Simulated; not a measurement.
# Ca in [Ar] 4s2: an all-electron calculation

Aim: the levels, the sizes of the orbitals and the parts of the energy of neutral calcium.

Method: non-relativistic Kohn-Sham, XLYP, spin-unpolarised, spherical densities, point nucleus. Code: a radial shooting solver on a logarithmic mesh, Libxc functionals.

**1. Starting point**

- element: calcium (Z = 20)
- charge: 0
- electrons: 20
- configuration: [Ar] 4s2

Outer shells as boxes (Hund's rule):

Ca
```
[Ar] core
4s [↑↓]
```

**2. Self-consistent calculation**

Settings of this run:

```text
Z 20
configuration [Ar] 4s2 3d0 4p0 5s0 4f0
relativity non-relativistic
functional xlyp
spin unpolarised
nucleus point
```

Run with:

```bash
$ python run_ks.py task.json out
```

All runs below come from this command, one after another.

**Question.** What will this run give?

The runs gave:

```
                        quantity                value
                    total energy   -677.75511 hartree
exchange-correlation share of it               5.34 %
                            −T/E               0.9991
          highest occupied level        4s, -3.617 eV
    most extended occupied level  4s, <r> = 4.02 bohr
 radius at density 0.001 e/bohr³            5.06 bohr
    maxima of the radial density                    3
         ionisation energy, NIST      6.113 (exp.) eV
```

What this shows: 4 principal shells are occupied and 3 maxima appear in the radial density; where shells overlap, one shows as a shoulder or not at all. −T/E = 0.9991, near the virial value of 1. Minus the highest eigenvalue, 3.617 eV, is 59 % of the tabulated ionisation energy (6.113 eV); the potential of a semilocal functional falls off too fast, so its top eigenvalue is too shallow. 

**Sources of the measured values.**

From NIST: ionisation energy of Ca 6.11316 eV.

Run time: the run behind this took 0.17 s of wall time on one thread of Intel Xeon Platinum 8259CL. The host was shared with other jobs, which can slow a run.
